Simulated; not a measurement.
# CoMo (P-6m2): notebook

The runs below take CoMo through relaxation of cell and atoms, with PBEsol.

All numbers are computed with an electronic-structure code; they aren't measurements. Logs are shortened: lines on timing, memory, paths and dates and some standing lists are left out, and cuts for length are marked.

## 1. The structure

Symmetry: P-6m2, No. 187, hexagonal system. Conventional cell: a = 2.695 Å, b = 2.695 Å, c = 4.184 Å, α = 90.00°, β = 90.00°, γ = 120.00°. Around Mo (site symmetry -6m2) lie 6 Co at 2.61 Å and 6 Mo at 2.69 Å. Around Co (site symmetry -6m2) lie 6 Mo at 2.61 Å and 6 Co at 2.69 Å.

The cell comes from a database or a generator and needn't be the stable form of this composition.

## 2. Relaxation of cell and atoms, PBEsol, collinear spin, ferromagnetic start, target pressure 10 GPa, at which the enthalpy is minimised

Contents of input.yaml:

```yaml
crystal:
  lattice:
    - [2.6949279053, 0.0, 0.0]
    - [-1.3474639526, 2.3338760273, 0.0]
    - [0.0, 0.0, 4.183618]
  atoms:
    - { symbol: Mo, position: [0.3333333333, 0.6666666667, 0.0], spin: 1.0 }
    - { symbol: Co, position: [0.6666666667, 0.3333333333, 0.5], spin: 2.0 }
kpoints:
  mp_grid: { grid: [11, 11, 7] }
scf:
  occupations: { method: fermi_dirac, width: 0.05 }
hamiltonian:
  xc: pbesol
  pseudopotentials: { kind: all_electron, lapw: { basis_error: 0.001 } }
magnetization:
  spin_polarized: true
output:
  forces: true
  stress: true
relax:
  f_tol: 0.01
  max_steps: 60
  cell: { p_target: 10 }
```

Potentials or basis: all-electron LAPW, scalar-relativistic.

On the command line:

```console
dft run input.yaml --threads 2 --pin off --max-ram 6144MiB --backend cpu --events-out ev --progress --plain --runs-dir out
```

The log of the run:

```text
Warning: RAYON_NUM_THREADS=2 ignored (pool sized by the plan → 2); use --threads N
The last accepted step is kept in <dir> (removed where the run ends without a failure and the disk answers)
LAPW: plane waves up to 8.806 Å⁻¹, error target 1.0e-3 eV per atom; small_component_spin mean_spin; Co in spheres of 1.267 Å, 17 of its electrons in bands, Dirac shells []; Mo in spheres of 1.262 Å, 30 of its electrons in bands, Dirac shells [] (how accurate: hamiltonian.pseudopotentials.lapw.basis_error, Limitations)
Engine: dft, x86_64-unknown-linux-gnu
Pseudopotentials: kind: all_electron
Pseudopotential: Mo, LAPW, valence charge 30, lapw/all_electron/scalar/gaussian/Mo, Koelling and Harmon's equation, gaussian nucleus
Pseudopotential: Co, LAPW, valence charge 17, lapw/all_electron/scalar/gaussian/Co, Koelling and Harmon's equation, gaussian nucleus
Functional definition: PBEsol
  exchange = pbesol_x
  correlation = pbesol_c
Crystal: 2 atoms, lattice volume = 26.313 Å³
Basis set: ecut = 295.4494558640485 eV, 299 PW (Γ), exchange–correlation at level 2
Bands: 30, of which v1, the nominal top of the filled ones, is band 24 counted from 1 (23 counted from 0)
Symmetry: 12 space group operations
Space group: P-6m2 (ITA 187), of the structure as read, at distance tolerance 3.0e-5 Å
Magnetic group: BNS 187.209 (UNI 1439), of the structure as read, at distance tolerance 3.0e-5 Å
k-points: 64 of 847 (time reversal used)
Non-local potential: Mo, projectors of the file, none
Non-local potential: Co, projectors of the file, none
Initial density: superposition of atomic densities (chi_scale 0.1, normalization cell)
Starting moments: Σ|m| = 3 μB on 2 of 2 sites
Initial wavefunctions: plane waves of lowest kinetic energy (no species holds an atomic orbital)
Functional: x = pbesol(κ = 0.804, μ = 0.12345679012345678), c = pbesol(β = 0.046)
iter 1 solved again at ethr=3.27e-3 eV; its pass at ethr=1.00e-1 eV (dr2=1.54e0 eV) is discarded
SCF iter   1: F=—  HF=-148002.333957 eV  |F-HF|=—  |Δ(HF+E_count)|=         —  Δρ=4.01e-2 (↑4.01e-2 ↓3.96e-2)  dr2=1.54e0  dr2_m=1.67e-1  M=1.748 μB ∫|m|=1.792 μB  β_m=0.30  ethr=3.27e-3  ⟨swp⟩=2.0  Hψ=23906  notcnv=0
Mixer restart at iter 1: flushing history
preconditioner: auto → Kerker (q_TF=auto, 3.005 Å⁻¹)  [metal: Δε(μ)=0.007 eV  Ē_g=8.348 eV  σ=0.050 eV  W_gap=0.04  n_scr=10 (ndim 8)  ℏωp=28.0 eV  f_vac=0.000  D(μ)=2.44/eV (n_scr^D=34)]
spin=Collinear: Kerker preconditioning applied to the charge; magnetization (m = ρ↑ − ρ↓) channel mixes plain (no charge-response kernel on spin).
SCF iter   2: F=—  HF=-148002.675512 eV  |F-HF|=—  |Δ(HF+E_count)|=   3.42e-1  Δρ=2.93e-2 (↑2.93e-2 ↓2.73e-2)  dr2=5.52e-1  dr2_m=1.07e-1  M=1.607 μB ∫|m|=1.661 μB  β_m=0.52  ethr=3.27e-3  ⟨swp⟩=2.0  Hψ=11459  notcnv=0
SCF iter   3: F=—  HF=-148003.203737 eV  |F-HF|=—  |Δ(HF+E_count)|=   5.28e-1  Δρ=1.88e-2 (↑1.73e-2 ↓1.88e-2)  dr2=4.30e-1  dr2_m=3.58e-2  M=1.220 μB ∫|m|=1.330 μB  β_m=0.53  ethr=1.18e-3  ⟨swp⟩=2.0  Hψ=11463  notcnv=0
iter 4 solved again at ethr=2.62e-5 eV; its pass at ethr=9.14e-4 eV (dr2=1.23e-2 eV) is discarded
SCF iter   4: F=—  HF=-148003.305246 eV  |F-HF|=—  |Δ(HF+E_count)|=   1.02e-1  Δρ=9.58e-3 (↑9.58e-3 ↓7.37e-3)  dr2=1.23e-2  dr2_m=1.38e-2  M=0.918 μB ∫|m|=1.119 μB  β_m=0.42  ethr=2.62e-5  ⟨swp⟩=2.0  Hψ=18779  notcnv=0
SCF iter   5: F=—  HF=-148003.356559 eV  |F-HF|=—  |Δ(HF+E_count)|=         —  Δρ=5.45e-3 (↑5.26e-3 ↓5.45e-3)  dr2=2.51e-3  dr2_m=5.82e-3  M=0.595 μB ∫|m|=0.858 μB  β_m=0.61  ethr=2.62e-5  ⟨swp⟩=3.0  Hψ=11956  notcnv=0
Mixer restart at iter 5: flushing history
SCF iter   6: F=—  HF=-148003.364288 eV  |F-HF|=—  |Δ(HF+E_count)|=         —  Δρ=4.95e-3 (↑1.98e-3 ↓4.95e-3)  dr2=1.20e-2  dr2_m=2.44e-3  M=0.573 μB ∫|m|=0.799 μB  β_m=0.80  ethr=5.33e-6  ⟨swp⟩=3.0  Hψ=12104  notcnv=0
the basis was enlarged: its passes take 711.1 KiB over the memory plan, 2 of 2 planned eigensolver slots
SCF iter   7: F=—  HF=-148003.382765 eV  |F-HF|=—  |Δ(HF+E_count)|=   1.85e-2  Δρ=5.43e-3 (↑5.43e-3 ↓2.89e-3)  dr2=3.56e-2  dr2_m=5.47e-4  M=0.544 μB ∫|m|=0.741 μB  β_m=0.47  ethr=5.33e-6  ⟨swp⟩=3.0  Hψ=12739  notcnv=0  recentre
SCF iter   8: F=—  HF=-148003.364077 eV  |F-HF|=—  |Δ(HF+E_count)|=   1.87e-2  Δρ=1.80e-3 (↑5.16e-4 ↓1.80e-3)  dr2=2.11e-3  dr2_m=2.44e-4  M=0.546 μB ∫|m|=0.730 μB  β_m=0.51  ethr=5.33e-6  ⟨swp⟩=3.0  Hψ=12304  notcnv=0
SCF iter   9: F=—  HF=-148003.363438 eV  |F-HF|=—  |Δ(HF+E_count)|=   6.39e-4  Δρ=4.13e-4 (↑2.21e-4 ↓4.13e-4)  dr2=8.99e-5  dr2_m=1.89e-5  M=0.527 μB ∫|m|=0.691 μB  β_m=0.71  ethr=4.49e-6  ⟨swp⟩=2.0  Hψ=10636  notcnv=0
SCF iter  10: F=—  HF=-148003.363504 eV  |F-HF|=—  |Δ(HF+E_count)|=   6.60e-5  Δρ=1.03e-4 (↑6.21e-5 ↓1.03e-4)  dr2=3.72e-6  dr2_m=8.95e-7  M=0.518 μB ∫|m|=0.674 μB  β_m=0.83  ethr=1.91e-7  ⟨swp⟩=2.0  Hψ=11020  notcnv=0
[... 81 lines left out ...]
SCF iter   4: F=—  HF=-148003.352955 eV  |F-HF|=—  |Δ(HF+E_count)|=   1.24e-5  Δρ=1.48e-5 (↑1.48e-5 ↓1.48e-5)  dr2=5.04e-7  dr2_m=6.34e-15  M=-0.000 μB ∫|m|=0.000 μB  β_m=0.61  ethr=1.39e-9  ⟨swp⟩=3.0  Hψ=12014  notcnv=0
SCF iter   5: F=—  HF=-148003.352960 eV  |F-HF|=—  |Δ(HF+E_count)|=   4.94e-6  Δρ=1.10e-5 (↑1.10e-5 ↓1.09e-5)  dr2=2.83e-7  dr2_m=5.07e-15  M=-0.000 μB ∫|m|=0.000 μB  β_m=0.80  ethr=1.07e-9  ⟨swp⟩=3.0  Hψ=11952  notcnv=0
iter 6 solved again at ethr=2.93e-11 eV; its pass at ethr=6.01e-10 eV (dr2=1.38e-8 eV) is discarded
SCF iter   6: F=—  HF=-148003.352962 eV  |F-HF|=—  |Δ(HF+E_count)|=   2.35e-6  Δρ=2.02e-6 (↑2.01e-6 ↓2.02e-6)  dr2=1.37e-8  dr2_m=2.59e-15  M=-0.000 μB ∫|m|=0.000 μB  β_m=0.75  ethr=2.93e-11  ⟨swp⟩=2.0  Hψ=19720  notcnv=0
SCF iter   7: F=—  HF=-148003.352962 eV  |F-HF|=—  |Δ(HF+E_count)|=   6.25e-8  Δρ=3.56e-7 (↑3.56e-7 ↓3.51e-7)  dr2=2.46e-10  dr2_m=2.30e-15  M=-0.000 μB ∫|m|=0.000 μB  β_m=0.72  ethr=2.93e-11  ⟨swp⟩=3.0  Hψ=12017  notcnv=0
SCF iter   8: F=-148003.352962 eV  HF=-148003.352962 eV  |F-HF|=2.98e-8  |Δ(HF+E_count)|=   3.93e-9  Δρ=2.02e-6 (↑2.02e-6 ↓2.02e-6)  dr2=9.88e-9  dr2_m=3.96e-16  M=-0.000 μB ∫|m|=0.000 μB  ethr=6.88e-12 (applied; sched 1.00e-12)  ⟨swp⟩=2.0  Hψ=11016  notcnv=0
the starting moments were not kept: the SCF closed with an absolute magnetisation of 6.0e-7 μB, where they sum to 3 μB in size (2 sites). That is at most 0.1 of that sum. Measured as dr2_m measures the in/out step, that magnetisation stands 7.9e-14 eV from none, at or under the dr2_threshold of 1.0e-7 eV: it is no larger than a step whose dr2_m would equal this threshold.
SCF 5 converged in 8 iterations: F = -148003.352962 eV  dr2 = 9.88e-9
relax step   5: F+E_penalty+E_count = -148003.35296215 eV  Δ(F+E_penalty+E_count) = +7.136e-4 eV  max|allowed force component| = 3.469e-17 eV/Å  Δτ_max = 0.0000 Å  P = +10.017 GPa  Ω = 24.636 Å³  (8 SCF iters, accepted)
iter 1 solved again at ethr=1.77e-11 eV; its pass at ethr=1.00e-1 eV (dr2=8.31e-9 eV) is discarded
SCF iter   1: F=—  HF=-148003.352965 eV  |F-HF|=—  |Δ(HF+E_count)|=         —  Δρ=4.59e-7 (↑4.59e-7 ↓4.57e-7)  dr2=4.90e-11  dr2_m=1.11e-15  M=-0.000 μB ∫|m|=0.000 μB  β_m=0.65  ethr=1.77e-11  ⟨swp⟩=6.9  Hψ=27168  notcnv=0  trunc=21  reapply=61
preconditioner: auto → none  [metal: Δε(μ)=0.031 eV  Ē_g=8.505 eV  σ=0.050 eV  W_gap=0.15  n_scr=2 (ndim 8)  ℏωp=29.0 eV  f_vac=0.000  D(μ)=2.27/eV (n_scr^D=22)]
SCF iter   2: F=—  HF=-148003.352965 eV  |F-HF|=—  |Δ(HF+E_count)|=   3.61e-9  Δρ=1.68e-7 (↑1.67e-7 ↓1.68e-7)  dr2=2.04e-11  dr2_m=9.83e-16  M=-0.000 μB ∫|m|=0.000 μB  β_m=0.37  ethr=6.88e-12 (applied; sched 1.00e-12)  ⟨swp⟩=2.0  Hψ=11016  notcnv=0
SCF iter   3: F=-148003.352965 eV  HF=-148003.352965 eV  |F-HF|=5.12e-9  |Δ(HF+E_count)|=  4.07e-10  Δρ=9.28e-7 (↑9.28e-7 ↓9.26e-7)  dr2=2.01e-9  dr2_m=3.30e-16  M=-0.000 μB ∫|m|=0.000 μB  ethr=6.88e-12 (applied; sched 1.00e-12)  ⟨swp⟩=2.0  Hψ=11016  notcnv=0
the starting moments were not kept: the SCF closed with an absolute magnetisation of 5.5e-7 μB, where they sum to 3 μB in size (2 sites). That is at most 0.1 of that sum. Measured as dr2_m measures the in/out step, that magnetisation stands 6.6e-14 eV from none, at or under the dr2_threshold of 1.0e-7 eV: it is no larger than a step whose dr2_m would equal this threshold.
SCF 6 converged in 3 iterations: F = -148003.352965 eV  dr2 = 2.01e-9
relax step   6: F+E_penalty+E_count = -148003.35296478 eV  Δ(F+E_penalty+E_count) = -2.636e-6 eV  max|allowed force component| = 3.238e-17 eV/Å  Δτ_max = 0.0000 Å  P = +10.017 GPa  Ω = 24.636 Å³  stress off target by 4.20e-2 GPa  SCF on the basis re-selected at this cell (its energy is not comparable with the rows above)  (3 SCF iters)
basis re-selected at this cell: Δ(F+E_penalty+E_count) = -2.636e-6 eV, ΔP = -0.000 GPa vs the last step (what re-selecting the basis moved, after the strain that the cell walked since its last selection, with what the two solves' SCF thresholds leave and, on support functions, any second-order correction that the steps lacked; it is no measure of the basis error at this ecutwfc). This SCF's stress stands 4.20e-2 GPa from its target on what of the cell is left free (relax.cell.stress_tol is 5.00e-2 GPa) and its largest allowed force component is 3.24e-17 eV/Å (relax.f_tol is 1.00e-2 eV/Å): within both
SCF converged after 3 iterations
Magnetization: -0.0000 μB (23.5000 up, 23.5000 down)
Absolute magnetization: 0.0000 μB (∫|ρ↑−ρ↓|)
Spin contamination: 0.0000 ħ² per cell (⟨S²⟩ above its minimum at these occupations)
Per-site moments (μB) at R_I (Å): [(2.073356242249247e-8, 1.2341116596342008), (-4.885727982184562e-7, 1.2397844004539225)]
Free energy (F): -148003.352965 eV
Harris-Foulkes:  -148003.352965 eV  (|F-HF|=5.12e-9)
Internal energy: -148003.334342 eV  (E = F + TS)
E sigma→0 (E₀):  -148003.343653 eV
Entropy (-TS):   -0.018623 eV (-9.311 meV/atom)
Fermi energy:    23.063777 eV
--- Per-component energies (eV) ---
  E_band       = -4240.077863
  E_kinetic    = 152555.762609
  E_xc         = -4904.162315
  E_electrostatic = -295654.934636  (all electrons and nuclei)
  E_smearing   = -0.018623  (= −TS)
  E_closure    = 0.000000  (closes the sum)
  E_atoms      = -147982.992145  (free atoms, spherical and without spin; not in F)
  Σ components = -148003.352965   (vs F -148003.352965, Δ=0.00e0)
  Basis errors (estimates in eV, not in F): energy 2.6e-4 per atom: plane waves 2.2e-4 (1.2e-4 summed), levels above the bands 1.6e-98, relativity 1.1e-8, radial functions 3.2e-5, core shells 2.9e-6; eigenvalues (radial functions only) 9.6e-7; not estimated: angular momenta, meshes, grids; target (lapw.basis_error) 1.0e-3; muffin-tin radii Co 1.240 Å, Mo 1.234 Å
--- Forces (eV/Å), atoms counted from 1 ---
  atom   1  Mo    -0.00000000    -0.00000000     0.00000000
  atom   2  Co     0.00000000    -0.00000000    -0.00000000
  max |Σ_I F_I| component: 4.16e-17 eV/Å
--- Stress (GPa, compression-positive) ---
       10.041963       0.000000       0.000000
        0.000000      10.041963      -0.000000
        0.000000      -0.000000       9.966409
  P = ⅓ Tr σ = 10.0168 GPa (100.168 kbar)
--- Relaxed structure (5 steps of the walk, 5 accepted, 1 SCFs on fresh bases) ---
  F+E_penalty+E_count = -148003.35296478 eV   max|allowed force component| = 3.238e-17 eV/Å   (the final SCF, on the basis selected at the relaxed cell)
  cell:  # Å, volume = 24.6362 Å³
    - [2.6322054690117955, -2.8195650066075698e-11, 0.0]
    - [-1.3161027344814795, 2.279556804158646, 0.0]
    - [0.0, 0.0, 4.105856292143422]
  atoms:
    - { symbol: Mo, position: [0.33333333333333326, 0.6666666666666667, 0.0] }
    - { symbol: Co, position: [0.6666666666666665, 0.33333333333333326, 0.5000000000000001] }
```

Run time: 6.3 min. Hardware: 2 threads of Intel Xeon at 2.50GHz (Skylake/Cascade Lake), shared host; peak memory 0.63 GiB.

What came out:

```
Free energy                                            : -148003.3530 eV
Relaxed volume                                         : 12.32 Å³/atom
Relaxed cell                                           : a = 2.632 Å, b = 2.632 Å, c = 4.106 Å, α = 90.00°, β = 90.00°, γ = 120.00°
Space group after relaxing (to 0.05 Å)                 : P-6m2 (No. 187)
Energy change on relaxing (the enthalpy is what falls) : +5.3 meV/atom
Ionic steps                                            : 6
Pressure after relaxing                                : 10.0 GPa
Net moment                                             : 0.00 μB per cell
Absolute moment                                        : 0.00 μB per cell
```

Step by step:
```tsv
step	energy change (eV)	largest force (eV/Å)	volume (Å³)
1	0.0000	0.0000	26.31
2	0.0848	0.0000	23.88
3	0.0039	0.0000	24.75
4	0.0098	0.0000	24.65
5	0.0106	0.0000	24.64
6	0.0105	0.0000	24.64
```

Final structure:
```
CELL_PARAMETERS angstrom
2.63221 0.00000 0.00000
-1.31610 2.27956 0.00000
0.00000 0.00000 4.10586
ATOMIC_POSITIONS crystal
Mo 0.33333 0.66667 0.00000
Co 0.66667 0.33333 0.50000
```

Caveat: the starting moments collapsed, and a magnetic state may lie lower; the starting moments weren't kept.

## 3. Relaxation of cell and atoms, PBEsol, collinear spin, ferromagnetic start, target pressure 20 GPa, at which the enthalpy is minimised

input.yaml, as its differences from that of step 2:

```diff
@@ -23,2 +23,2 @@
   max_steps: 60
-  cell: { p_target: 10 }
+  cell: { p_target: 20 }
```

Potentials or basis: all-electron LAPW, scalar-relativistic.

On the command line:

```console
dft run input.yaml --threads 2 --pin off --max-ram 6144MiB --backend cpu --events-out ev --progress --plain --runs-dir out
```

Wall time 5.9 min (2 threads of Intel Xeon at 2.50GHz (Skylake/Cascade Lake), shared host); peak memory 0.59 GiB.

The run converged. Its results:

- Free energy: -148003.2848 eV
- Relaxed volume: 11.95 Å³/atom
- Relaxed cell: a = 2.605 Å, b = 2.605 Å, c = 4.067 Å, α = 90.00°, β = 90.00°, γ = 120.00°
- Space group after relaxing (to 0.05 Å): P-6m2 (No. 187)
- Energy change on relaxing (the enthalpy is what falls): +39.4 meV/atom
- Ionic steps: 6
- Pressure after relaxing: 20.0 GPa
- Net moment: 0.00 μB per cell
- Absolute moment: 0.00 μB per cell

The path:
| step | energy change (eV) | largest force (eV/Å) | volume (Å³) |
| --- | --- | --- | --- |
| 1 | 0.0000 | 0.0000 | 26.31 |
| 2 | 0.2237 | 0.0000 | 23.05 |
| 3 | 0.0605 | 0.0000 | 24.06 |
| 4 | 0.0773 | 0.0000 | 23.91 |
| 5 | 0.0787 | 0.0000 | 23.90 |
| 6 | 0.0787 | 0.0000 | 23.90 |

Final structure:
```yaml
crystal:
  lattice:
    - [2.60516, 0.00000, 0.00000]
    - [-1.30258, 2.25614, 0.00000]
    - [0.00000, 0.00000, 4.06670]
  atoms:
    - { symbol: Mo, position: [0.33333, 0.66667, 0.00000] }
    - { symbol: Co, position: [0.66667, 0.33333, 0.50000] }
```

Caveat: the starting moments collapsed, and a magnetic state may lie lower; the starting moments weren't kept.

(Continued in part 2 of 2.)
